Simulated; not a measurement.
**BiSeBr: guest atoms put in**

The task, for BiSeBr: relax the crystal and put Li on empty sites and find the uptake energy and the swelling.

Program: an electronic-structure code. Level of theory: DFT r2SCAN, scalar-relativistic, plane waves, PAW. These are calculated values, not measurements.

## (1) The structure to begin with

The structure is orthorhombic, space group Pnma (No. 62). The conventional cell has a = 8.563 Å, b = 4.167 Å, c = 11.017 Å, α = 90.00°, β = 90.00°, γ = 90.00°. Bi (site symmetry m) has 3 Se at 2.75 to 2.88 Å and 2 Br at 3.06 Å as nearest neighbours. Se (site symmetry m) is surrounded by 3 Bi at 2.75 to 2.88 Å. Br (site symmetry m) has 2 Bi at 3.06 Å as nearest neighbours.

As a file:

```cif
data_structure
_symmetry_space_group_name_H-M 'P 1'
_symmetry_Int_Tables_number 1
_cell_length_a 8.5627
_cell_length_b 4.1668
_cell_length_c 11.0165
_cell_angle_alpha 90.000
_cell_angle_beta 90.000
_cell_angle_gamma 90.000
_cell_volume 393.06
loop_
_atom_site_label
_atom_site_type_symbol
_atom_site_fract_x
_atom_site_fract_y
_atom_site_fract_z
_atom_site_occupancy
Bi1 Bi 0.88357 0.25000 0.13275 1
Bi2 Bi 0.38357 0.25000 0.36725 1
Bi3 Bi 0.61643 0.75000 0.63275 1
Bi4 Bi 0.11643 0.75000 0.86725 1
Se1 Se 0.31837 0.75000 0.54032 1
Se2 Se 0.18163 0.25000 0.04032 1
Se3 Se 0.68163 0.25000 0.45968 1
Se4 Se 0.81837 0.75000 0.95968 1
Br1 Br 0.02502 0.75000 0.30386 1
Br2 Br 0.52502 0.75000 0.19614 1
Br3 Br 0.97498 0.25000 0.69614 1
Br4 Br 0.47498 0.25000 0.80386 1
```

The structure comes from the Materials Project (structure only).

## (2) Probe: one point at the start

The input, input.yaml:

```yaml
crystal:
  lattice:
    - [8.562737, 0.0, 0.0]
    - [0.0, 4.166845, 0.0]
    - [0.0, 0.0, 11.016514]
  atoms:
    - { symbol: Bi, position: [0.883572, 0.25, 0.132747] }
    - { symbol: Bi, position: [0.383572, 0.25, 0.367253] }
    - { symbol: Bi, position: [0.616428, 0.75, 0.632747] }
    - { symbol: Bi, position: [0.116428, 0.75, 0.867253] }
    - { symbol: Se, position: [0.318366, 0.75, 0.540324] }
    - { symbol: Se, position: [0.181634, 0.25, 0.040324] }
    - { symbol: Se, position: [0.681634, 0.25, 0.459676] }
    - { symbol: Se, position: [0.818366, 0.75, 0.959676] }
    - { symbol: Br, position: [0.025023, 0.75, 0.303859] }
    - { symbol: Br, position: [0.525023, 0.75, 0.196141] }
    - { symbol: Br, position: [0.974977, 0.25, 0.696141] }
    - { symbol: Br, position: [0.474977, 0.25, 0.803859] }
basis:
  ecutwfc: 500
kpoints:
  mp_grid: { grid: [2, 4, 2] }
hamiltonian:
  xc: r2scan
scf:
  occupations: { method: gaussian, width: 0.1 }
output:
  forces: true
  stress: true
  eigenvalues: true
```

The run is started by

```console
$ dft run input.yaml --threads 2 --pin off --max-ram 5120MiB --backend cpu --events-out ev --progress --plain --runs-dir out
```

Log (excerpt; [...] marks lines left out):

```text
[...]
SCF converged after 7 iterations
Free energy (F): -82735.666022 eV
[...]
E sigma→0 (E₀):  -82735.666022 eV
Fermi energy:    5.916734 eV
[...]
--- Forces (eV/Å), atoms counted from 1 ---
  atom   1  Bi     0.15137977     0.00000000    -0.16440347
  atom   2  Bi     0.15137977     0.00000000     0.16440347
  atom   3  Bi    -0.15137977     0.00000000    -0.16440347
  atom   4  Bi    -0.15137977     0.00000000     0.16440347
  atom   5  Se     0.19630157     0.00000000    -0.06753036
  atom   6  Se    -0.19630157    -0.00000000    -0.06753036
  atom   7  Se    -0.19630157     0.00000000     0.06753036
  atom   8  Se     0.19630157     0.00000000     0.06753036
[...]
--- Stress (GPa, compression-positive) ---
       -1.346480      -0.000000      -0.000000
       -0.000000      -0.988263       0.000000
       -0.000000       0.000000      -1.117048
  P = ⅓ Tr σ = -1.1506 GPa (-11.506 kbar)
--- Band table (eV; the first three rows and the last of 12) ---
[...]
```

Run time: 16 s. Hardware: 2 threads of AMD EPYC 9R14 (Zen 4), shared host; peak memory 1.7 GiB.

From the probe: pressure -1.2 GPa, largest force 0.22 eV/Å, gap on this mesh 2.06 eV. The gap decides the next run's mesh: 4×6×2 points and a smearing of 0.02 eV.

## (3) The relaxation

Changes to input.yaml since step 2:

```diff
@@ -21,3 +21,3 @@
 kpoints:
-  mp_grid: { grid: [2, 4, 2] }
+  mp_grid: { grid: [4, 6, 2] }
 hamiltonian:
@@ -25,3 +25,3 @@
 scf:
-  occupations: { method: gaussian, width: 0.1 }
+  occupations: { method: gaussian, width: 0.02 }
 output:
@@ -30 +30,6 @@
   eigenvalues: true
+relax:
+  adjacent_minimum: "off"
+  f_tol: 0.02
+  max_steps: 70
+  cell: { stress_tol: 0.1 }
```

The run is started by

```console
$ dft run input.yaml --threads 2 --pin off --max-ram 5120MiB --backend cpu --events-out ev --progress --plain --runs-dir out
```

Log:

```text
Warning: RAYON_NUM_THREADS=2 ignored (pool sized by the plan → 2); use --threads N
Engine: dft, x86_64-unknown-linux-gnu
Pseudopotentials: kind: paw
Pseudopotential: Bi, paw, valence charge 15, recommended cutoff 500 eV (meta_gga), Bi.paw
Pseudopotential: Se, paw, valence charge 16, recommended cutoff 500 eV (meta_gga), Se.paw
Pseudopotential: Br, paw, valence charge 7, recommended cutoff 500 eV (meta_gga), Br.paw
Functional definition: r2SCAN
  parameter k0 = 0.174
  parameter k1 = 0.065
  parameter a1 = 4.9479
  exchange = r2scan_x(k0 = k0, k1 = k1, a1 = a1)
  correlation = r2scan_c
Crystal: 12 atoms, lattice volume = 393.065 Å³
Basis set: ecut = 500 eV, 10041 PW (Γ), exchange–correlation on 256×128×324 points (64 copies of the dense FFT grid, shifted against one another)
Bands: 92, of which v1, the nominal top of the filled ones, is band 76 counted from 1 (75 counted from 0)
Symmetry: 8 space group operations
Space group: Pnma (ITA 62), of the structure as read, at distance tolerance 7.3e-5 Å
k-points: 24 of 48
Non-local potential: Bi, projectors of the file, l = 0: 2, l = 1: 2, l = 2: 2, l = 3: 2
Non-local potential: Se, projectors of the file, l = 0: 2, l = 1: 2, l = 2: 3, l = 3: 1
Non-local potential: Br, projectors of the file, l = 0: 2, l = 1: 2, l = 2: 2
PAW form: soft (Blöchl's): semilocal exchange-correlation on the pseudo side does not see the compensation charge
PAW frozen core: Bi, regenerated for the run's functional (the file was generated under x = pbe(κ = 0.804, μ = 0.2195149727645171), c = pbe(β = 0.06672455060314922))
PAW frozen core: Se, regenerated for the run's functional (the file was generated under x = pbe(κ = 0.804, μ = 0.2195149727645171), c = pbe(β = 0.06672455060314922))
PAW frozen core: Br, regenerated for the run's functional (the file was generated under x = pbe(κ = 0.804, μ = 0.2195149727645171), c = pbe(β = 0.06672455060314922))
PAW one-centre angular grid: Bi, 590 points (default); XC on 160 Gauss nodes
PAW one-centre angular grid: Se, 590 points (default); XC on 160 Gauss nodes
PAW one-centre angular grid: Br, 302 points (default); XC on 160 Gauss nodes
Initial density: superposition of atomic densities (neutral atoms: chi_scale 0, normalization atom), corrected by the library's trained network
Initial wavefunctions: pseudopotential atomic-orbital guess
Functional: x = r2scan, c = r2scan; τ floored in thin density (d = 2e-4 eV/Å³)
SCF iter   1: F=—  HF=-82735.659449 eV  |F-HF|=—  |Δ(HF+E_count)|=         —  Δρ=4.32e-3  dr2=1.49e-1  dr2_τ=3.63e-2  ethr=1.77e-3  ⟨swp⟩=7.0  Hψ=9335  notcnv=0  defer=57
preconditioner: auto → Resta (q_TF=auto, 2.329 Å⁻¹)  ε∞=3.6  [insulator: Δε(μ)=2.068 eV  Ē_g=9.885 eV  σ=0.020 eV  W_gap=1.00  n_scr=88 (ndim 8)  ℏωp=15.9 eV  f_vac=0.077  D(μ)=0.00/eV (n_scr^D=0)  ε∞_Penn≈3.6]
SCF iter   2: F=—  HF=-82735.673748 eV  |F-HF|=—  |Δ(HF+E_count)|=   1.43e-2  Δρ=2.05e-3  dr2=2.25e-2  dr2_τ=1.09e-3  ethr=9.77e-5  ⟨swp⟩=2.7  Hψ=3537  notcnv=0  defer=208
SCF iter   3: F=—  HF=-82735.674897 eV  |F-HF|=—  |Δ(HF+E_count)|=   1.15e-3  Δρ=7.42e-4  dr2=2.58e-3  dr2_τ=9.72e-5  ethr=1.48e-5  ⟨swp⟩=3.0  Hψ=3948  notcnv=0  defer=208
SCF iter   4: F=—  HF=-82735.675114 eV  |F-HF|=—  |Δ(HF+E_count)|=   2.17e-4  Δρ=2.50e-4  dr2=2.39e-4  dr2_τ=8.08e-6  ethr=1.70e-6  ⟨swp⟩=2.0  Hψ=3824  notcnv=0  defer=208
SCF iter   5: F=—  HF=-82735.675220 eV  |F-HF|=—  |Δ(HF+E_count)|=   1.06e-4  Δρ=5.84e-5  dr2=1.52e-5  dr2_τ=5.91e-7  ethr=1.57e-7  ⟨swp⟩=2.0  Hψ=2722  notcnv=0  defer=208
SCF iter   6: F=—  HF=-82735.675586 eV  |F-HF|=—  |Δ(HF+E_count)|=   3.65e-4  Δρ=1.64e-5  dr2=1.38e-6  dr2_τ=6.86e-8  ethr=1.00e-8  ⟨swp⟩=3.0  Hψ=3824  notcnv=0  defer=208
SCF iter   7: F=—  HF=-82735.675587 eV  |F-HF|=—  |Δ(HF+E_count)|=   1.17e-6  Δρ=4.31e-6  dr2=1.05e-7  dr2_τ=2.15e-9  ethr=9.11e-10  ⟨swp⟩=2.0  Hψ=2777  notcnv=0  defer=208
SCF iter   8: F=-82735.675587 eV  HF=-82735.675587 eV  |F-HF|=1.89e-10  |Δ(HF+E_count)|=   6.88e-8  Δρ=1.11e-6  dr2=6.28e-9  dr2_τ=1.84e-10  ethr=6.58e-11  ⟨swp⟩=13.6  Hψ=10317  notcnv=0
SCF 1 converged in 8 iterations: F = -82735.675587 eV  dr2 = 6.28e-9
relax step   1: F+E_penalty+E_count = -82735.67558706 eV  Δ(F+E_penalty+E_count) = +0.000e0 eV  max|allowed force component| = 1.911e-1 eV/Å  Δτ_max = 0.0000 Å  P = -1.152 GPa  Ω = 393.065 Å³  (8 SCF iters, dr2 threshold 1.00e-7 eV, accepted)
[... from here on, the SCF cycles and remarks between the steps are left out ...]
relax step   2: F+E_penalty+E_count = -82735.67962110 eV  Δ(F+E_penalty+E_count) = -4.034e-3 eV  max|allowed force component| = 3.308e-1 eV/Å  Δτ_max = 0.0328 Å  P = +0.888 GPa  Ω = 381.446 Å³  energy of the carried Pulay correction = +1.315e-3 eV  (6 SCF iters, dr2 threshold 1.20e-6 eV, accepted)
relax step   3: F+E_penalty+E_count = -82735.71682742 eV  Δ(F+E_penalty+E_count) = -3.721e-2 eV  max|allowed force component| = 3.782e-2 eV/Å  Δτ_max = 0.0297 Å  P = -0.047 GPa  Ω = 382.719 Å³  energy of the carried Pulay correction = +1.169e-3 eV  (6 SCF iters, dr2 threshold 1.20e-6 eV, accepted)
relax step   4: F+E_penalty+E_count = -82735.71953637 eV  Δ(F+E_penalty+E_count) = -2.709e-3 eV  max|allowed force component| = 3.047e-2 eV/Å  Δτ_max = 0.0119 Å  P = -0.056 GPa  Ω = 381.863 Å³  energy of the carried Pulay correction = +1.267e-3 eV  (6 SCF iters, dr2 threshold 8.94e-8 eV, accepted)
relax step   5: F+E_penalty+E_count = -82735.72281418 eV  Δ(F+E_penalty+E_count) = -3.278e-3 eV  max|allowed force component| = 2.104e-2 eV/Å  Δτ_max = 0.0229 Å  P = +0.016 GPa  Ω = 379.322 Å³  energy of the carried Pulay correction = +1.560e-3 eV  (7 SCF iters, dr2 threshold 5.80e-8 eV, accepted)
relax step   6: F+E_penalty+E_count = -82735.72373664 eV  Δ(F+E_penalty+E_count) = -9.225e-4 eV  max|allowed force component| = 1.715e-2 eV/Å  Δτ_max = 0.0110 Å  P = -0.020 GPa  Ω = 380.502 Å³  energy of the carried Pulay correction = +1.424e-3 eV  (6 SCF iters, dr2 threshold 2.77e-8 eV, accepted)
relax step   7: F+E_penalty+E_count = -82735.72649762 eV  Δ(F+E_penalty+E_count) = -2.761e-3 eV  max|allowed force component| = 1.845e-2 eV/Å  Δτ_max = 0.0437 Å  P = +0.020 GPa  Ω = 381.099 Å³  energy of the carried Pulay correction = +1.355e-3 eV  (9 SCF iters, accepted)
relax step   8: F+E_penalty+E_count = -82735.72747292 eV  Δ(F+E_penalty+E_count) = -9.753e-4 eV  max|allowed force component| = 3.203e-2 eV/Å  Δτ_max = 0.0257 Å  P = -0.005 GPa  Ω = 381.692 Å³  energy of the carried Pulay correction = +1.287e-3 eV  (7 SCF iters, dr2 threshold 4.84e-8 eV, accepted)
relax step   9: F+E_penalty+E_count = -82735.72705174 eV  Δ(F+E_penalty+E_count) = +4.212e-4 eV  max|allowed force component| = 3.831e-2 eV/Å  Δτ_max = 0.0674 Å  P = +0.128 GPa  Ω = 382.494 Å³  energy of the carried Pulay correction = +1.195e-3 eV  (7 SCF iters, dr2 threshold 6.41e-8 eV, rejected (line search))
relax step  10: F+E_penalty+E_count = -82735.72899865 eV  Δ(F+E_penalty+E_count) = -1.526e-3 eV  max|allowed force component| = 2.598e-2 eV/Å  Δτ_max = 0.0277 Å  P = -0.051 GPa  Ω = 382.696 Å³  energy of the carried Pulay correction = +1.172e-3 eV  (9 SCF iters, accepted)
relax step  11: F+E_penalty+E_count = -82735.72893845 eV  Δ(F+E_penalty+E_count) = +6.021e-5 eV  max|allowed force component| = 1.690e-2 eV/Å  Δτ_max = 0.0470 Å  P = +0.005 GPa  Ω = 385.313 Å³  energy of the carried Pulay correction = +8.729e-4 eV  (7 SCF iters, dr2 threshold 4.22e-8 eV, accepted)
relax step  12: F+E_penalty+E_count = -82735.72849765 eV  Δ(F+E_penalty+E_count) = +4.408e-4 eV  max|allowed force component| = 3.688e-2 eV/Å  Δτ_max = 0.0315 Å  P = +0.063 GPa  Ω = 385.225 Å³  energy of the carried Pulay correction = +8.830e-4 eV  (9 SCF iters, rejected (line search))
relax step  13: F+E_penalty+E_count = -82735.72963178 eV  Δ(F+E_penalty+E_count) = -6.933e-4 eV  max|allowed force component| = 1.439e-2 eV/Å  Δτ_max = 0.0152 Å  P = -0.008 GPa  Ω = 384.048 Å³  energy of the carried Pulay correction = +1.017e-3 eV  (9 SCF iters, accepted)
relax step  14: F+E_penalty+E_count = -82735.72928834 eV  Δ(F+E_penalty+E_count) = +3.434e-4 eV  max|allowed force component| = 1.443e-2 eV/Å  Δτ_max = 0.0000 Å  P = -0.009 GPa  Ω = 384.048 Å³  stress off target by 4.40e-2 GPa  SCF on the basis re-selected at this cell (its energy is not comparable with the rows above)  (6 SCF iters)
basis re-selected at this cell: Δ(F+E_penalty+E_count) = +3.434e-4 eV, ΔP = -0.001 GPa vs the last step (what re-selecting the basis moved, of the pressure what is left beyond the Pulay correction that the steps carried, after the strain that the cell walked since its last selection, with what the two solves' SCF thresholds leave and, on support functions, any second-order correction that the steps lacked; it is no measure of the basis error at this ecutwfc). The dense FFT grid was sized anew with the basis: this SCF ran on 60×32×90 points, the steps before it on 64×32×81, so part of this shift can come from that change (see relax.cell in the input reference). This SCF's stress stands 4.40e-2 GPa from its target on what of the cell is left free (relax.cell.stress_tol is 1.00e-1 GPa) and its largest allowed force component is 1.44e-2 eV/Å (relax.f_tol is 2.00e-2 eV/Å): within both
SCF converged after 6 iterations
Free energy (F): -82735.729288 eV
Harris-Foulkes:  -82735.729288 eV  (|F-HF|=8.73e-11)
Internal energy: -82735.729288 eV  (E = F + TS)
E sigma→0 (E₀):  -82735.729288 eV
Fermi energy:    6.193368 eV
--- Per-component energies (eV) ---
  E_band       = -2403.492711
  E_kinetic    = 2206.403658
  E_local      = -20555.168780  (includes V_loc(G=0)·N_el)
  E_nonlocal   = 152.544234
  E_hartree    = 8804.903563
  E_xc         = -1959.268588
  E_vxc        = -1505.014873  (∫ρ·V_xc dr)
  E_paw        = -59534.852207  (= ΣΔE_a)
  E_vpaw       = -398.546978  (= ΣTr[D̂ρ^β])
  E_aug_tail   = -0.001896  (compensation charges beyond the density's cutoff)
  E_vtau       = 86.484633  (kinetic-family band-sum trace: ∫τ·v_τ [+ j·A + Jᵃ·Aᵃ] dr)
  E_ewald      = -11846.099604
  E_core_change = -4.189667  (= ΣΔE_core)
  E_smearing   = -0.000000  (= −TS)
  E_closure    = 0.000000  (closes the sum)
  Σ components = -82735.729288   (vs F -82735.729288, Δ=0.00e0)
--- Forces (eV/Å), atoms counted from 1 ---
  atom   1  Bi    -0.00392298    -0.00000000    -0.00790200
  atom   2  Bi    -0.00392298    -0.00000000     0.00790200
  atom   3  Bi     0.00392298     0.00000000    -0.00790200
  atom   4  Bi     0.00392298     0.00000000     0.00790200
  atom   5  Se    -0.00389172     0.00000000    -0.01443189
  atom   6  Se     0.00389172    -0.00000000    -0.01443189
  atom   7  Se     0.00389172    -0.00000000     0.01443189
  atom   8  Se    -0.00389172    -0.00000000     0.01443189
  atom   9  Br    -0.00035965    -0.00000000    -0.00326330
  atom  10  Br    -0.00035965    -0.00000000     0.00326330
  atom  11  Br     0.00035965     0.00000000     0.00326330
  atom  12  Br     0.00035965     0.00000000    -0.00326330
  max |Σ_I F_I| component: 6.07e-18 eV/Å
--- Stress (GPa, compression-positive) ---
        0.016268      -0.000000      -0.000000
       -0.000000       0.001827       0.000000
       -0.000000       0.000000      -0.044021
  P = ⅓ Tr σ = -0.0086 GPa (-0.086 kbar)
--- Band table (eV; the first three rows and the last of 24) ---
  k-point 0: bands = ["-42.0915", "-42.0915", "-42.0914", "-42.0914", "-42.0822", "-42.0822", "-42.0821", "-42.0821", "-42.0670", "-42.0670", "-42.0667", "-42.0667", "-42.0403", "-42.0403", "-42.0401", "-42.0401", "-42.0356", "-42.0356", "-42.0355", "-42.0355", "-17.9864", "-17.9856", "-17.9780", "-17.9776", "-17.9679", "-17.9676", "-17.9666", "-17.9664", "-17.9589", "-17.9571", "-17.9435", "-17.9417", "-17.9310", "-17.9308", "-17.9274", "-17.9267", "-17.9191", "-17.9181", "-17.9127", "-17.9127", "-9.4358", "-9.1567", "-9.0086", "-8.9188", "-8.3705", "-8.0262", "-6.9157", "-6.8552", "-4.9567", "-4.7002", "-3.4532", "-3.1079", "1.4623", "1.5964", "2.3833", "2.5499", "2.7819", "2.8042", "2.8588", "3.0331", "3.3493", "3.4736", "3.6872", "3.7874", "3.8347", "4.0293", "4.0510", "4.4148", "4.4478", "4.4998", "4.5062", "4.5896", "4.5993", "4.7237", "4.9871", "5.1623", "7.1986", "7.2833", "8.1712", "8.4002", "8.5159", "8.6278", "8.6758", "8.8628", "9.1844", "9.7216", "9.8511", "10.1215", "11.3941", "12.4082", "12.5857", "12.5922"]
[... 3 lines left out ...]
--- Relaxed structure (13 steps of the walk, 11 accepted, 1 SCFs on fresh bases) ---
  F+E_penalty+E_count = -82735.72928834 eV   max|allowed force component| = 1.443e-2 eV/Å   (the final SCF, on the basis selected at the relaxed cell)
  cell:  # Å, volume = 384.0483 Å³
    - [8.097447383454885, 1.8784212527910073e-33, 5.571964344081757e-33]
    - [9.140874238092265e-34, 4.116603296488504, -3.6974322760822647e-34]
    - [6.118735205611049e-33, -9.775457074480124e-34, 11.52122631977751]
  atoms:
    - { symbol: Bi, position: [0.8807293661293771, 0.24999999999999997, 0.12704985980191794] }
    - { symbol: Bi, position: [0.3807293661293771, 0.24999999999999997, 0.37295014019808204] }
    - { symbol: Bi, position: [0.6192706338706226, 0.7499999999999999, 0.6270498598019179] }
    - { symbol: Bi, position: [0.11927063387062281, 0.7499999999999999, 0.8729501401980819] }
    - { symbol: Se, position: [0.3074755727298954, 0.7499999999999999, 0.5360810222028589] }
    - { symbol: Se, position: [0.19252442727010446, 0.24999999999999997, 0.03608102220285896] }
    - { symbol: Se, position: [0.6925244272701043, 0.24999999999999997, 0.463918977797141] }
    - { symbol: Se, position: [0.8074755727298955, 0.7499999999999999, 0.963918977797141] }
    - { symbol: Br, position: [0.036452901318941064, 0.7499999999999999, 0.2901968504259354] }
    - { symbol: Br, position: [0.536452901318941, 0.7499999999999999, 0.20980314957406454] }
    - { symbol: Br, position: [0.9635470986810587, 0.24999999999999997, 0.7098031495740648] }
    - { symbol: Br, position: [0.4635470986810588, 0.24999999999999997, 0.7901968504259353] }
```

Run time: 7 min. Hardware: 2 threads of AMD EPYC 9R14 (Zen 4), shared host; peak memory 1.9 GiB.

Step by step:

| step | E - E(step 1) (eV/cell) | largest force component (eV/Å) | pressure (GPa) | volume (Å³) |
| --- | --- | --- | --- | --- |
| 1 | 0.0000 | 0.1911 | -1.15 | 393.06 |
| 2 | -0.0040 | 0.3308 | 0.89 | 381.45 |
| 3 | -0.0412 | 0.0378 | -0.05 | 382.72 |
| 4 | -0.0439 | 0.0305 | -0.06 | 381.86 |
| 5 | -0.0472 | 0.0210 | 0.02 | 379.32 |
| 6 | -0.0481 | 0.0171 | -0.02 | 380.50 |
| 7 | -0.0509 | 0.0185 | 0.02 | 381.10 |
| 8 | -0.0519 | 0.0320 | -0.01 | 381.69 |
| 9 | -0.0515 | 0.0383 | 0.13 | 382.49 |
| 10 | -0.0534 | 0.0260 | -0.05 | 382.70 |
| 11 | -0.0534 | 0.0169 | 0.01 | 385.31 |
| 12 | -0.0529 | 0.0369 | 0.06 | 385.22 |
| 13 | -0.0540 | 0.0144 | -0.01 | 384.05 |
| 14 | -0.0537 | 0.0144 | -0.01 | 384.05 |

Step 1 is the start. Step 14 repeats the geometry before it on a plane-wave basis chosen anew for that cell, so its energy need not be comparable with the rows above. Steps 9, 12 were tried and not accepted.

|  | before | after | change |
| --- | --- | --- | --- |
| a (Å) | 8.563 | 8.097 | -5.4 % |
| b (Å) | 4.167 | 4.117 | -1.2 % |
| c (Å) | 11.017 | 11.521 | +4.6 % |
| volume (Å³/atom) | 32.76 | 32.00 | -2.3 % |
| shortest distance (Å) | 2.748 | 2.734 | -0.5 % |
| space group (0.01 Å) | Pnma | Pnma | same |

Forces and stress were held to the start's 8 operations: a distortion of lower symmetry was not tested.

## (4) Next: 1 Li put on empty site 1 in one host cell

The empty site lies 2.75 Å from the nearest host atom; the cell of 1 host cell is widened for the start only if the site is tight.

The cell holds 4 Bi, 4 Se, 4 Br, 1 Li: a = 8.097 Å, b = 4.117 Å, c = 11.521 Å, α = 90.00°, β = 90.00°, γ = 90.00°.

(Continued in part 2 of 2.)
